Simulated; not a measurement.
# C2H6NSi radical: a spread of methods and bases

Aim: run C2H6NSi radical under a spread of inputs, and see what each costs and gives.

The runs use an electronic-structure code, Gaussian basis; the settings change from run to run.

## 1. The molecule

An earlier PBE0-D4 in a triple-zeta def2 set relaxation fixed the geometry.

SMILES `C=C[N][SiH3]`, 10 atoms, charge 0, spin multiplicity 2.

Atoms are counted from 1 here; the program's logs count them from 0.

Bond lengths: C1–C2 1.397 Å, C1–H5 1.083 Å, C1–H6 1.083 Å, C2–N3 1.300 Å, C2–H7 1.100 Å, N3–Si4 1.734 Å, Si4–H8 1.485 Å, Si4–H9 1.485 Å, Si4–H10 1.495 Å. Angles: C2–C1–H5 119.4°, C2–C1–H6 121.2°, H5–C1–H6 119.4°, C1–C2–N3 121.7°, C1–C2–H7 116.7°, N3–C2–H7 121.7°, C2–N3–Si4 124.1°, N3–Si4–H8 108.3°, N3–Si4–H9 108.3°, N3–Si4–H10 112.9°, H8–Si4–H9 109.0°, H8–Si4–H10 109.2°, H9–Si4–H10 109.2°.

## 2. wB97X-V/aug-pcseg-2

Options: charge +1, multiplicity 1, unrestricted orbitals, a point charge of 0.50 e beside it, high accuracy.

in.yaml reads:

```yaml
crystal:
  periodic: [false, false, false]
  atoms:
    - {symbol: C, position_ang: [-0.563967, 2.073834, -0.154169]}
    - {symbol: C, position_ang: [-0.022912, 0.835520, 0.201041]}
    - {symbol: N, position_ang: [-0.295164, -0.245391, -0.467522]}
    - {symbol: Si, position_ang: [0.340754, -1.812300, -0.082350]}
    - {symbol: H, position_ang: [-1.227709, 2.139364, -1.007633]}
    - {symbol: H, position_ang: [-0.332049, 2.969779, 0.408035]}
    - {symbol: H, position_ang: [0.645352, 0.821291, 1.075266]}
    - {symbol: H, position_ang: [1.095197, -2.311120, -1.260699]}
    - {symbol: H, position_ang: [-0.800463, -2.725649, 0.182163]}
    - {symbol: H, position_ang: [1.243959, -1.796628, 1.108868]}
basis:
  gaussian: {orbitals: aug-pcseg-2, point_charges: [{charge: 0.50, position_ang: [5.762, 0.344, 0.610]}]}
total_charge: 1
magnetization: {spin_polarized: true, initial_magnetization: 0}
hamiltonian: {xc: {name: wB97X-V}}
accuracy: high
output: {forces: true}
```

Launch:

```bash
$ dft run in.yaml --threads 4 --pin off --events-out ev --progress --plain --max-ram 10444MiB
```

Log (excerpt; [...] marks lines left out):

```text
Functional definition: wB97X-V
  name "wB97X-V"
  cite "Mardirossian & Head-Gordon, Phys. Chem. Chem. Phys. 16, 9904 (2014) doi:10.1039/C3CP54374A"
  cite "Becke, J. Chem. Phys. 107, 8554 (1997) doi:10.1063/1.475007"
  cite "Vydrov & Van Voorhis, J. Chem. Phys. 133, 244103 (2010) doi:10.1063/1.3521275"
[...]
      + integral(e_c_pw_opposite_spin*poly(b97_u_opposite, cos0, cos1)) + vv10(b, c)
4932 factors; integrals over basis functions are off by at most 3.6e-9 eV
849 factors; integrals over basis functions are off by at most 2.5e-9 eV
[...]
mean field -11526.86908806 eV, -423.6046257937 hartree, gradient 1.8e-8 eV, S^2 0.090536; 7 other end points of the search recorded, 0 dependent functions left out
[...]
reference -11526.86908776 eV, -423.6046257828 hartree; 19, 19 occupied and 307, 307 virtual orbitals, 4932 factors
Total energy: -11526.86908776 eV, -423.6046257828 hartree
Atom 0 at    -0.563967     2.073834    -0.154169 Å, force    -0.463614    -0.116686    -0.581581 eV/Å
Atom 1 at    -0.022912     0.835520     0.201041 Å, force     0.795094    -0.703130     0.851195 eV/Å
Atom 2 at    -0.295164    -0.245391    -0.467522 Å, force    -0.648207     1.969075    -0.334339 eV/Å
Atom 3 at     0.340754    -1.812300    -0.082350 Å, force     0.856400    -2.448259     0.615059 eV/Å
Atom 4 at    -1.227709     2.139364    -1.007633 Å, force    -0.156168     0.048809    -0.175815 eV/Å
Atom 5 at    -0.332049     2.969779     0.408035 Å, force     0.029562     0.166414     0.097734 eV/Å
Atom 6 at     0.645352     0.821291     1.075266 Å, force    -0.122497    -0.036944    -0.115914 eV/Å
Atom 7 at     1.095197    -2.311120    -1.260699 Å, force    -0.148585     0.388594    -0.100911 eV/Å
Atom 8 at    -0.800463    -2.725649     0.182163 Å, force    -0.134937     0.380700    -0.100379 eV/Å
Atom 9 at     1.243959    -1.796628     1.108868 Å, force    -0.175919     0.359650    -0.170529 eV/Å
Dipole moment:    -0.221691     1.097900     0.119975 e Å
```

Wall time 5.7 min (4 threads of Intel Xeon Platinum 8488C, shared host); peak memory 5.1 GiB.

Largest force 2.666 eV/Å, ⟨S²⟩ 0.091.

## 3. HF/pcseg-2

This run has coordinates scaled by 0.92.

in.yaml reads:

```yaml
crystal:
  periodic: [false, false, false]
  atoms:
    - {symbol: C, position_ang: [-0.518849, 1.907927, -0.141835]}
    - {symbol: C, position_ang: [-0.021079, 0.768678, 0.184958]}
    - {symbol: N, position_ang: [-0.271551, -0.225760, -0.430121]}
    - {symbol: Si, position_ang: [0.313494, -1.667316, -0.075762]}
    - {symbol: H, position_ang: [-1.129492, 1.968215, -0.927023]}
    - {symbol: H, position_ang: [-0.305485, 2.732197, 0.375392]}
    - {symbol: H, position_ang: [0.593724, 0.755588, 0.989245]}
    - {symbol: H, position_ang: [1.007581, -2.126231, -1.159843]}
    - {symbol: H, position_ang: [-0.736426, -2.507597, 0.167590]}
    - {symbol: H, position_ang: [1.144443, -1.652898, 1.020158]}
basis:
  gaussian: {orbitals: pcseg-2}
magnetization: {spin_polarized: true, initial_magnetization: 1}
hamiltonian: {xc: {name: HF}}
```

The command is unchanged.

Log:

```text
Functional definition: HF
  name "HF"
  cite "Fock, Z. Phys. 61, 126 (1930) doi:10.1007/BF01340294"
  parent pbe
  exchange = exact_x
  correlation = 0
1328 factors; their error is unknown
mean field evaluation 1: about -11493.6807 eV, gradient 2.8e1 eV
mean field evaluation 2: about -11497.1012 eV, gradient 1.4e1 eV
mean field evaluation 4: about -11498.1524 eV, gradient 1.6e0 eV
mean field evaluation 8: about -11498.2029 eV, gradient 1.6e-1 eV
mean field evaluation 16: about -11493.9574 eV, gradient 2.8e1 eV
mean field -11498.46551497 eV, -422.5608137353 hartree, gradient 1.9e-5 eV, S^2 0.846513; 0 other end points of the search recorded, 0 dependent functions left out
reference -11498.46551497 eV, -422.5608137353 hartree; 20, 19 occupied and 188, 189 virtual orbitals, 1328 factors
Total energy: -11498.46551497 eV, -422.5608137353 hartree
```

Run time: 1.6 s. Hardware: 4 threads of Intel Xeon Platinum 8488C, shared host; peak memory 0.53 GiB.

⟨S²⟩ 0.847.

## 4. RPBE/cc-pVTZ-DK

This run has coordinates scaled by 1.25, D4 dispersion.

in.yaml reads:

```yaml
crystal:
  periodic: [false, false, false]
  atoms:
    - {symbol: C, position_ang: [-0.704959, 2.592293, -0.192711]}
    - {symbol: C, position_ang: [-0.028640, 1.044400, 0.251302]}
    - {symbol: N, position_ang: [-0.368955, -0.306739, -0.584403]}
    - {symbol: Si, position_ang: [0.425943, -2.265375, -0.102938]}
    - {symbol: H, position_ang: [-1.534636, 2.674205, -1.259542]}
    - {symbol: H, position_ang: [-0.415061, 3.712224, 0.510044]}
    - {symbol: H, position_ang: [0.806690, 1.026614, 1.344082]}
    - {symbol: H, position_ang: [1.368996, -2.888900, -1.575874]}
    - {symbol: H, position_ang: [-1.000579, -3.407062, 0.227703]}
    - {symbol: H, position_ang: [1.554949, -2.245785, 1.386085]}
basis:
  gaussian: {orbitals: cc-pVTZ-DK}
magnetization: {spin_polarized: true, initial_magnetization: 1}
hamiltonian: {xc: {name: RPBE}, dispersion: d4}
```

The command is unchanged.

Log:

```text
Functional definition: RPBE
  name "RPBE"
  cite "Hammer, Hansen & Nørskov, Phys. Rev. B 59, 7413 (1999) doi:10.1103/PhysRevB.59.7413"
  cite "Perdew, Burke & Ernzerhof, Phys. Rev. Lett. 77, 3865 (1996) doi:10.1103/PhysRevLett.77.3865"
  parameter kappa = 0.804
  parameter beta = 0.06672455060314922
  exchange = rpbe_x(kappa = kappa, mu = beta*pi^2/3)
  correlation = pbe_c(beta = beta)
1137 factors; their error is unknown
mean field evaluation 1: about -11542.1656 eV, gradient 3.7e1 eV
mean field evaluation 2: about -11460.1084 eV, gradient 9.8e1 eV
mean field evaluation 4: about -11546.3347 eV, gradient 2.0e1 eV
mean field evaluation 8: about -11549.0052 eV, gradient 8.6e-1 eV
mean field evaluation 16: about -11548.9771 eV, gradient 6.3e-3 eV
mean field -11548.97714357 eV, -424.4170818484 hartree, gradient 4.7e-5 eV, S^2 0.826365; 1 other end points of the search recorded, 0 dependent functions left out
reference -11548.97719372 eV, -424.4170836914 hartree; 20, 19 occupied and 188, 189 virtual orbitals, 1137 factors
Total energy: -11549.64468557 eV, -424.4416135642 hartree
Relativity: scalar
```

Run time: 2 s. Hardware: 4 threads of Intel Xeon Platinum 8488C, shared host; peak memory 0.27 GiB.

⟨S²⟩ 0.826.

## 5. BHLYP/cc-pVTZ

This run has atoms shaken by 0.03 Å, density fitting with cc-pVTZ-jkfit.

in.yaml reads:

```yaml
crystal:
  periodic: [false, false, false]
  atoms:
    - {symbol: C, position_ang: [-0.539955, 2.049015, -0.146028]}
    - {symbol: C, position_ang: [-0.023387, 0.846186, 0.223924]}
    - {symbol: N, position_ang: [-0.309229, -0.270279, -0.467375]}
    - {symbol: Si, position_ang: [0.359601, -1.822096, -0.113318]}
    - {symbol: H, position_ang: [-1.200918, 2.163108, -1.039738]}
    - {symbol: H, position_ang: [-0.307324, 2.939823, 0.436715]}
    - {symbol: H, position_ang: [0.647881, 0.761148, 1.093758]}
    - {symbol: H, position_ang: [1.058004, -2.308687, -1.250238]}
    - {symbol: H, position_ang: [-0.776953, -2.728542, 0.185843]}
    - {symbol: H, position_ang: [1.249865, -1.855947, 1.103398]}
basis:
  gaussian: {orbitals: cc-pVTZ, fitting: {mean_field: cc-pVTZ-jkfit}}
magnetization: {spin_polarized: true, initial_magnetization: 1}
hamiltonian: {xc: {name: BHLYP}}
```

The command is unchanged.

Log:

```text
Functional definition: BHLYP
  name "BHLYP"
  cite "Becke, J. Chem. Phys. 98, 1372 (1993) doi:10.1063/1.464304"
  cite "Becke, Phys. Rev. A 38, 3098 (1988) doi:10.1103/PhysRevA.38.3098"
  cite "Lee, Yang & Parr, Phys. Rev. B 37, 785 (1988) doi:10.1103/PhysRevB.37.785"
  parameter a = 0.5
  exchange = (1 - a)*b88_x + a*exact_x
  correlation = lyp_c
538 factors; integrals over basis functions are off by at most 7.3e-1 eV
mean field evaluation 1: about -11532.9986 eV, gradient 3.0e1 eV
mean field evaluation 2: about -11532.6492 eV, gradient 3.1e1 eV
mean field evaluation 4: about -11537.1011 eV, gradient 2.5e0 eV
mean field evaluation 8: about -11537.1594 eV, gradient 1.6e-1 eV
mean field evaluation 16: about -11537.1597 eV, gradient 3.7e-4 eV
mean field -11537.15968577 eV, -423.9827982844 hartree, gradient 6.0e-5 eV, S^2 0.814034; 2 other end points of the search recorded, 0 dependent functions left out
reference -11537.15986610 eV, -423.9828049114 hartree; 20, 19 occupied and 188, 189 virtual orbitals, 538 factors
Total energy: -11537.15986610 eV, -423.9828049114 hartree
```

Run time: 2.4 s. Hardware: 4 threads of Intel Xeon Platinum 8488C, shared host; peak memory 0.39 GiB.

⟨S²⟩ 0.814.

## 6. B3LYP5/def2-SVP

Options: a point charge of 2.00 e beside it.

in.yaml reads:

```yaml
crystal:
  periodic: [false, false, false]
  atoms:
    - {symbol: C, position_ang: [-0.563967, 2.073834, -0.154169]}
    - {symbol: C, position_ang: [-0.022912, 0.835520, 0.201041]}
    - {symbol: N, position_ang: [-0.295164, -0.245391, -0.467522]}
    - {symbol: Si, position_ang: [0.340754, -1.812300, -0.082350]}
    - {symbol: H, position_ang: [-1.227709, 2.139364, -1.007633]}
    - {symbol: H, position_ang: [-0.332049, 2.969779, 0.408035]}
    - {symbol: H, position_ang: [0.645352, 0.821291, 1.075266]}
    - {symbol: H, position_ang: [1.095197, -2.311120, -1.260699]}
    - {symbol: H, position_ang: [-0.800463, -2.725649, 0.182163]}
    - {symbol: H, position_ang: [1.243959, -1.796628, 1.108868]}
basis:
  gaussian: {orbitals: def2-SVP, point_charges: [{charge: 2.00, position_ang: [5.947, 0.108, 0.242]}]}
magnetization: {spin_polarized: true, initial_magnetization: 1}
hamiltonian: {xc: {name: B3LYP5}}
output: {forces: true}
```

Launched as before.

Log (excerpt; [...] marks lines left out):

```text
Functional definition: B3LYP5
  name "B3LYP5"
  cite "Stephens, Devlin, Chabalowski & Frisch, J. Phys. Chem. 98, 11623 (1994) doi:10.1021/j100096a001"
  cite "Becke, Phys. Rev. A 38, 3098 (1988) doi:10.1103/PhysRevA.38.3098"
  cite "Lee, Yang & Parr, Phys. Rev. B 37, 785 (1988) doi:10.1103/PhysRevB.37.785"
  cite "Vosko, Wilk & Nusair, Can. J. Phys. 58, 1200 (1980) doi:10.1139/p80-159"
[...]
908 factors; integrals over basis functions are off by at most 1.3e-3 eV
[...]
mean field -11529.37731907 eV, -423.6968015833 hartree, gradient 4.4e-5 eV, S^2 0.773198; 0 other end points of the search recorded, 0 dependent functions left out
[...]
reference -11529.37758000 eV, -423.6968111721 hartree; 20, 19 occupied and 70, 71 virtual orbitals, 908 factors
Total energy: -11529.37758000 eV, -423.6968111721 hartree
Atom 0 at    -0.563967     2.073834    -0.154169 Å, force     0.083857     0.116141     0.054459 eV/Å
Atom 1 at    -0.022912     0.835520     0.201041 Å, force    -0.202380     0.279843    -0.205024 eV/Å
Atom 2 at    -0.295164    -0.245391    -0.467522 Å, force     0.188954    -0.249180    -0.186008 eV/Å
Atom 3 at     0.340754    -1.812300    -0.082350 Å, force    -0.731913    -0.445305    -0.156743 eV/Å
Atom 4 at    -1.227709     2.139364    -1.007633 Å, force    -0.253853     0.018681    -0.267946 eV/Å
Atom 5 at    -0.332049     2.969779     0.408035 Å, force     0.030934     0.329984     0.206047 eV/Å
Atom 6 at     0.645352     0.821291     1.075266 Å, force     0.253859     0.027292     0.430120 eV/Å
Atom 7 at     1.095197    -2.311120    -1.260699 Å, force     0.243200    -0.025557    -0.079484 eV/Å
Atom 8 at    -0.800463    -2.725649     0.182163 Å, force     0.092905    -0.076250     0.041119 eV/Å
Atom 9 at     1.243959    -1.796628     1.108868 Å, force     0.361296     0.072789     0.172497 eV/Å
Dipole moment:    -0.233374     0.301361     0.123317 e Å
```

Wall time 1.2 s (4 threads of Intel Xeon Platinum 8488C, shared host).

Largest force 0.871 eV/Å, dipole 1.92 D, ⟨S²⟩ 0.773.

(Part 1 of 2 ends here.)
